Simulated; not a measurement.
# TaF3: trial inputs

Aim: change settings of a sound input for TaF3 at random, sound and unsound, see how each run ends, and step back from each failure until it runs.

Program: an electronic-structure code. Level of theory: DFT PBE, scalar-relativistic, plane waves, PAW for the reference; the trials change it, as their inputs show. These are calculated values, not measurements.

9 further runs of the same task are left out: 1 for a known fault of the program, 3 that didn't finish, 5 set aside as unsound or not needed.

## (1) The starting structure

It takes space group Pm-3m (No. 221, cubic). Conventional cell: a = 3.901 Å, b = 3.901 Å, c = 3.901 Å, α = 90.00°, β = 90.00°, γ = 90.00°. Ta (site symmetry m-3m) is surrounded by 6 F at 1.95 Å. F (site symmetry 4/mmm) has 2 Ta at 1.95 Å as nearest neighbours.

Coordinates:

```xyz
4
Lattice="3.9012 0.0000 0.0000 0.0000 3.9012 0.0000 0.0000 0.0000 3.9012" Properties=species:S:1:pos:R:3 pbc="T T T"
Ta    0.0000    0.0000    0.0000
F     1.9506    0.0000    0.0000
F     0.0000    1.9506    0.0000
F     0.0000    0.0000    1.9506
```

Source of the structure: the Crystallography Open Database. It is taken as it stands there.

## (2) The reference input

The input, input.yaml:

```yaml
crystal:
  lattice:
    - [3.9012, 0.0, 0.0]
    - [0.0, 3.9012, 0.0]
    - [0.0, 0.0, 3.9012]
  atoms:
    - { symbol: Ta, position: [0.0, 0.0, 0.0] }
    - { symbol: F, position: [0.5, 0.0, 0.0] }
    - { symbol: F, position: [0.0, 0.5, 0.0] }
    - { symbol: F, position: [0.0, 0.0, 0.5] }
basis:
  ecutwfc: 420
kpoints:
  mp_grid: { grid: [6, 6, 6] }
hamiltonian:
  xc: pbe
scf:
  occupations: { method: gaussian, width: 0.1 }
output:
  forces: true
  stress: true
  eigenvalues: true
```

Its results, from an earlier run: -3089.4498 eV/atom at zero smearing, pressure 25.44 GPa, largest force 0.000 eV/Å, no gap on the mesh, in 6 SCF cycles and 0.66 s.

These settings were drawn at random to show what each does; none of the numbers is a converged property of the crystal. Energies are extrapolated to zero smearing. Many trials also carry a cap on SCF cycles, which stays when other changes are undone.

## (3) Trial 1

input.yaml: that of step 2 with these lines changed.

```diff
@@ -10,2 +10,3 @@
     - { symbol: F, position: [0.0, 0.0, 0.5] }
+total_charge: -0.1
 basis:
@@ -17,3 +18,4 @@
 scf:
-  occupations: { method: gaussian, width: 0.1 }
+  occupations: { method: gaussian, width: 0.053 }
+  n_extra_bands: 3
 output:
```

Launch:

```bash
$ dft run input.yaml --threads 1 --pin off --max-ram 1331MiB --backend cpu --events-out ev --progress --plain --runs-dir out
```

Log:

```text
[... 33 lines left out ...]
SCF 1 converged in 7 iterations: F = -12356.766891 eV  dr2 = 6.70e-9
SCF converged after 7 iterations
Free energy (F): -12356.766891 eV
Harris-Foulkes:  -12356.766891 eV  (|F-HF|=4.44e-9)
Internal energy: -12356.761866 eV  (E = F + TS)
E sigma→0 (E₀):  -12356.764379 eV
Entropy (-TS):   -0.005025 eV (-1.256 meV/atom)
Fermi energy:    10.413236 eV
--- Per-component energies (eV) ---
  E_band       = -367.350190
  E_kinetic    = 1000.731612
  E_local      = -3356.042756  (includes V_loc(G=0)·N_el)
  E_nonlocal   = 238.058167
  E_hartree    = 1288.549507
  E_xc         = -459.094514
  E_vxc        = -512.474821  (∫ρ·V_xc dr)
  E_paw        = -9001.546698  (= ΣΔE_a)
  E_vpaw       = -314.728636  (= ΣTr[D̂ρ^β])
  E_aug_tail   = 0.005993  (compensation charges beyond the density's cutoff)
  E_ewald      = -2067.423180
  E_smearing   = -0.005025  (= −TS)
  E_closure    = 0.000000  (closes the sum)
  E_deformation_potential = -1.286173  (in the stress; not in F)
  Σ components = -12356.766891   (vs F -12356.766891, Δ=0.00e0)
--- Forces (eV/Å), atoms counted from 1 ---
  atom   1  Ta    -0.00000000     0.00000000    -0.00000000
  atom   2  F     -0.00000000    -0.00000000     0.00000000
  atom   3  F      0.00000000    -0.00000000    -0.00000000
  atom   4  F      0.00000000    -0.00000000     0.00000000
  max |Σ_I F_I| component: 2.31e-29 eV/Å
--- Stress (GPa, compression-positive) ---
       26.391645      -0.000000       0.000000
        0.000000      26.391645       0.000000
        0.000000      -0.000000      26.391645
  P = ⅓ Tr σ = 26.3916 GPa (263.916 kbar)
--- Band table (eV; the first three rows and the last of 20) ---
  k-point 0: bands = ["-59.6769", "-26.5719", "-26.5719", "-26.5719", "-18.8299", "-18.5283", "-18.5283", "0.0948", "0.0948", "0.0948", "0.9918", "0.9918", "0.9918", "1.0584", "1.0584", "1.0584", "9.1228", "9.1228", "9.1228", "9.6733", "13.0224"]
  k-point 1: bands = ["-59.6765", "-26.6770", "-26.5703", "-26.5703", "-18.7625", "-18.5266", "-18.2875", "-0.4150", "0.1049", "0.1049", "0.6776", "0.8392", "0.8392", "0.9575", "1.0417", "1.0417", "9.1450", "9.5188", "9.5188", "10.0856", "13.0573"]
  k-point 2: bands = ["-59.6758", "-26.8729", "-26.5672", "-26.5672", "-18.7282", "-18.5233", "-17.6870", "-1.7229", "0.1401", "0.1401", "0.3939", "0.5139", "0.5139", "0.8880", "1.0432", "1.0432", "9.1899", "10.3163", "10.3163", "11.1133", "13.1234"]
  k-point 19: bands = ["-59.6723", "-26.9503", "-26.9503", "-26.9503", "-17.3508", "-17.3508", "-17.3508", "-2.3573", "-2.3573", "-2.3268", "-1.1078", "-1.1078", "-1.1078", "1.6516", "1.6516", "1.6516", "12.1339", "12.1339", "12.1339", "13.7708", "17.8774"]
```

Run time: 0.74 s. Hardware: 1 thread of an x86-64 CPU, shared host; peak memory 0.37 GiB.

The run converges in 7 SCF iterations on 20 irreducible k-points: pressure 26.39 GPa (with the neutralising background of the charged cell), no gap on the mesh.

## (4) Trial 2

input.yaml: that of step 2 with these lines changed.

```diff
@@ -11,3 +11,3 @@
 basis:
-  ecutwfc: 420
+  ecutwfc: 300
 kpoints:
```

Launch:

```bash
$ dft run input.yaml --threads 1 --pin off --max-ram 1331MiB --backend cpu --events-out ev --progress --plain --runs-dir out
```

Log:

```text
Warning: basis.ecutwfc = 300 eV is below the records' recommended 420 eV, and the density's cutoff is lower with it unless basis.ecutrho_ratio is high enough to keep the records' density cutoff: compare with a run at a higher cutoff
Warning: RAYON_NUM_THREADS=1 ignored (pool sized by the plan → 1); use --threads N
Engine: dft, x86_64-unknown-linux-gnu
Pseudopotentials: kind: paw
Pseudopotential: Ta, paw, valence charge 13, recommended cutoff 420 eV (normal), Ta.paw
Pseudopotential: F, paw, valence charge 7, recommended cutoff 420 eV (normal), F.paw
Functional definition: PBE
  parameter kappa = 0.804
  parameter beta = 0.06672455060314922
  exchange = pbe_x(kappa = kappa, mu = beta*pi^2/3)
  correlation = pbe_c(beta = beta)
Crystal: 4 atoms, lattice volume = 59.374 Å³
Basis set: ecut = 300 eV, 739 PW (Γ), exchange–correlation on 48×48×48 points (8 copies of the dense FFT grid, shifted against one another)
Bands: 21, of which v1, the nominal top of the filled ones, is band 17 counted from 1 (16 counted from 0)
Symmetry: 48 space group operations
Space group: Pm-3m (ITA 221), of the structure as read, at distance tolerance 3.9e-5 Å
k-points: 20 of 216
Non-local potential: Ta, projectors of the file, l = 0: 3, l = 1: 2, l = 2: 2, l = 3: 1
Non-local potential: F, projectors of the file, l = 0: 2, l = 1: 2, l = 2: 1
PAW form: soft (Blöchl's): semilocal exchange-correlation on the pseudo side does not see the compensation charge
PAW one-centre angular grid: Ta, 590 points (default); XC on 64 Gauss nodes
PAW one-centre angular grid: F, 110 points (default); XC on 64 Gauss nodes
Initial density: superposition of atomic densities (neutral atoms: chi_scale 0, normalization atom), corrected by the library's trained network
Initial wavefunctions: pseudopotential atomic-orbital guess
Functional: x = pbe(κ = 0.804, μ = 0.2195149727645171), c = pbe(β = 0.06672455060314922)
SCF iter   1: F=—  HF=-12355.900924 eV  |F-HF|=—  |Δ(HF+E_count)|=         —  Δρ=2.94e-2  dr2=1.28e-1  ethr=1.77e-3  ⟨swp⟩=5.1  Hψ=1957  notcnv=0
preconditioner: auto → LDOS  [metal: Δε(μ)=0.036 eV  Ē_g=11.104 eV  σ=0.100 eV  W_gap=0.20  n_scr=18 (ndim 8)  ℏωp=21.6 eV  f_vac=0.264  D(μ)=3.21/eV (n_scr^D=26)  β→1.0]
SCF iter   2: F=—  HF=-12355.887006 eV  |F-HF|=—  |Δ(HF+E_count)|=   1.39e-2  Δρ=1.50e-2  dr2=5.78e-2  ethr=3.76e-4  ⟨swp⟩=2.0  Hψ=915  notcnv=0  defer=5
SCF iter   3: F=—  HF=-12355.870583 eV  |F-HF|=—  |Δ(HF+E_count)|=   1.64e-2  Δρ=1.19e-3  dr2=3.55e-4  ethr=1.70e-4  ⟨swp⟩=2.0  Hψ=728  notcnv=0  defer=5
SCF iter   4: F=—  HF=-12355.870663 eV  |F-HF|=—  |Δ(HF+E_count)|=   8.06e-5  Δρ=2.84e-4  dr2=7.03e-5  ethr=1.04e-6  ⟨swp⟩=2.5  Hψ=612  notcnv=0  defer=5
SCF iter   5: F=—  HF=-12355.875956 eV  |F-HF|=—  |Δ(HF+E_count)|=   5.29e-3  Δρ=1.61e-4  dr2=1.04e-5  ethr=2.07e-7  ⟨swp⟩=2.0  Hψ=725  notcnv=0  defer=5
SCF iter   6: F=—  HF=-12355.875956 eV  |F-HF|=—  |Δ(HF+E_count)|=   3.08e-8  Δρ=3.69e-5  dr2=3.99e-7  ethr=3.06e-8  ⟨swp⟩=2.0  Hψ=581  notcnv=0  defer=5
SCF iter   7: F=-12355.875956 eV  HF=-12355.875956 eV  |F-HF|=6.10e-9  |Δ(HF+E_count)|=   1.50e-8  Δρ=9.39e-6  dr2=2.24e-8  ethr=2.94e-10  ⟨swp⟩=5.7  Hψ=1757  notcnv=0
SCF 1 converged in 7 iterations: F = -12355.875956 eV  dr2 = 2.24e-8
SCF converged after 7 iterations
Free energy (F): -12355.875956 eV
Harris-Foulkes:  -12355.875956 eV  (|F-HF|=6.10e-9)
Internal energy: -12355.860154 eV  (E = F + TS)
E sigma→0 (E₀):  -12355.868055 eV
Entropy (-TS):   -0.015802 eV (-3.950 meV/atom)
Fermi energy:    10.249318 eV
--- Per-component energies (eV) ---
  E_band       = -373.068007
  E_kinetic    = 1014.648056
  E_local      = -3349.848370  (includes V_loc(G=0)·N_el)
  E_nonlocal   = 223.135771
  E_hartree    = 1282.770851
  E_xc         = -462.306616
  E_vxc        = -516.588280  (∫ρ·V_xc dr)
  E_paw        = -8996.868723  (= ΣΔE_a)
  E_vpaw       = -309.991377  (= ΣTr[D̂ρ^β])
  E_aug_tail   = 0.032056  (compensation charges beyond the density's cutoff)
  E_ewald      = -2067.423180
  E_smearing   = -0.015802  (= −TS)
  E_closure    = -0.000000  (closes the sum)
  Σ components = -12355.875956   (vs F -12355.875956, Δ=0.00e0)
--- Forces (eV/Å), atoms counted from 1 ---
  atom   1  Ta    -0.00000000     0.00000000     0.00000000
  atom   2  F     -0.00000000    -0.00000000     0.00000000
  atom   3  F      0.00000000    -0.00000000     0.00000000
  atom   4  F      0.00000000     0.00000000    -0.00000000
  max |Σ_I F_I| component: 2.24e-29 eV/Å
--- Stress (GPa, compression-positive) ---
       24.605869      -0.000000       0.000000
        0.000000      24.605869       0.000000
        0.000000       0.000000      24.605869
  P = ⅓ Tr σ = 24.6059 GPa (246.059 kbar)
--- Band table (eV; the first three rows and the last of 20) ---
  k-point 0: bands = ["-59.9499", "-26.8170", "-26.8170", "-26.8170", "-19.0021", "-18.7116", "-18.7116", "-0.0326", "-0.0326", "-0.0326", "0.8887", "0.8887", "0.8887", "0.9563", "0.9563", "0.9563", "8.9825", "8.9825", "8.9825", "9.6976", "12.8359"]
  k-point 1: bands = ["-59.9493", "-26.9194", "-26.8149", "-26.8149", "-18.9338", "-18.7036", "-18.4679", "-0.5116", "0.0022", "0.0022", "0.6188", "0.7758", "0.7758", "0.9184", "0.9608", "0.9608", "9.0042", "9.3774", "9.3774", "10.1084", "12.8695"]
  k-point 2: bands = ["-59.9485", "-27.1114", "-26.8116", "-26.8116", "-18.8992", "-18.6971", "-17.8741", "-1.8172", "0.0669", "0.0669", "0.3687", "0.4617", "0.4617", "0.8616", "0.9722", "0.9722", "9.0482", "10.1744", "10.1744", "11.1323", "12.9333"]
  k-point 19: bands = ["-59.9451", "-27.1876", "-27.1876", "-27.1876", "-17.5417", "-17.5417", "-17.5417", "-2.4452", "-2.4452", "-2.4274", "-1.1452", "-1.1452", "-1.1452", "1.6328", "1.6328", "1.6328", "11.9842", "11.9842", "11.9842", "13.8804", "17.7032"]
```

It took 0.49 s on 1 thread of an x86-64 CPU, shared host; peak memory 0.33 GiB.

The run converges in 7 SCF iterations on 20 irreducible k-points: energy 483 meV per atom above the reference, pressure 24.61 GPa, no gap on the mesh. It warns that the cutoff lies under the recommended one.

## (5) Trial 3

input.yaml: that of step 2 with these lines changed.

```diff
@@ -15,3 +15,3 @@
 hamiltonian:
-  xc: pbe
+  xc: lda
 scf:
```

Launch:

```bash
$ dft run input.yaml --threads 1 --pin off --max-ram 1331MiB --backend cpu --events-out ev --progress --plain --runs-dir out
```

Log:

```text
[... 32 lines left out ...]
SCF 1 converged in 7 iterations: F = -12064.826733 eV  dr2 = 1.05e-8
SCF converged after 7 iterations
Free energy (F): -12064.826733 eV
Harris-Foulkes:  -12064.826733 eV  (|F-HF|=9.46e-10)
Internal energy: -12064.810468 eV  (E = F + TS)
E sigma→0 (E₀):  -12064.818600 eV
Entropy (-TS):   -0.016266 eV (-4.066 meV/atom)
Fermi energy:    9.738075 eV
--- Per-component energies (eV) ---
  E_band       = -384.203759
  E_kinetic    = 992.197450
  E_local      = -3353.194234  (includes V_loc(G=0)·N_el)
  E_nonlocal   = 250.055302
  E_hartree    = 1277.427448
  E_xc         = -450.279887
  E_vxc        = -506.145733  (∫ρ·V_xc dr)
  E_paw        = -8714.197839  (= ΣΔE_a)
  E_vpaw       = -321.980858  (= ΣTr[D̂ρ^β])
  E_aug_tail   = 0.005814  (compensation charges beyond the density's cutoff)
  E_ewald      = -2067.423180
  E_core_change = 0.598658  (= ΣΔE_core)
  E_smearing   = -0.016266  (= −TS)
  E_closure    = 0.000000  (closes the sum)
  Σ components = -12064.826733   (vs F -12064.826733, Δ=0.00e0)
--- Forces (eV/Å), atoms counted from 1 ---
  atom   1  Ta     0.00000000     0.00000000     0.00000000
  atom   2  F     -0.00000000    -0.00000000    -0.00000000
  atom   3  F      0.00000000     0.00000000     0.00000000
  atom   4  F      0.00000000     0.00000000     0.00000000
  max |Σ_I F_I| component: 3.28e-29 eV/Å
--- Stress (GPa, compression-positive) ---
       15.611355       0.000000       0.000000
       -0.000000      15.611355       0.000000
       -0.000000       0.000000      15.611355
  P = ⅓ Tr σ = 15.6114 GPa (156.114 kbar)
--- Band table (eV; the first three rows and the last of 20) ---
  k-point 0: bands = ["-60.3828", "-27.2420", "-27.2420", "-27.2420", "-18.9091", "-18.5855", "-18.5855", "-0.3980", "-0.3980", "-0.3980", "0.5522", "0.5522", "0.5522", "0.5885", "0.5885", "0.5885", "8.4362", "8.4362", "8.4362", "9.0406", "12.3088"]
  k-point 1: bands = ["-60.3824", "-27.3373", "-27.2404", "-27.2404", "-18.8388", "-18.5836", "-18.3508", "-0.9396", "-0.3866", "-0.3866", "0.2194", "0.3832", "0.3832", "0.5166", "0.5792", "0.5792", "8.4582", "8.8428", "8.8428", "9.4517", "12.3423"]
  k-point 2: bands = ["-60.3817", "-27.5166", "-27.2373", "-27.2373", "-18.8003", "-18.5800", "-17.7557", "-2.2816", "-0.3459", "-0.3459", "-0.0646", "0.0381", "0.0381", "0.4439", "0.5832", "0.5832", "8.5030", "9.6593", "9.6593", "10.4740", "12.4055"]
  k-point 19: bands = ["-60.3784", "-27.5870", "-27.5870", "-27.5870", "-17.4162", "-17.4162", "-17.4162", "-2.9303", "-2.9303", "-2.8961", "-1.6041", "-1.6041", "-1.6041", "1.2246", "1.2246", "1.2246", "11.5033", "11.5033", "11.5033", "13.0985", "17.1606"]
```

Run time: 0.68 s. Hardware: 1 thread of an x86-64 CPU, shared host; peak memory 0.36 GiB.

The run converges in 7 SCF iterations on 20 irreducible k-points: pressure 15.61 GPa, no gap on the mesh.

(Part 1 of 2 ends here.)
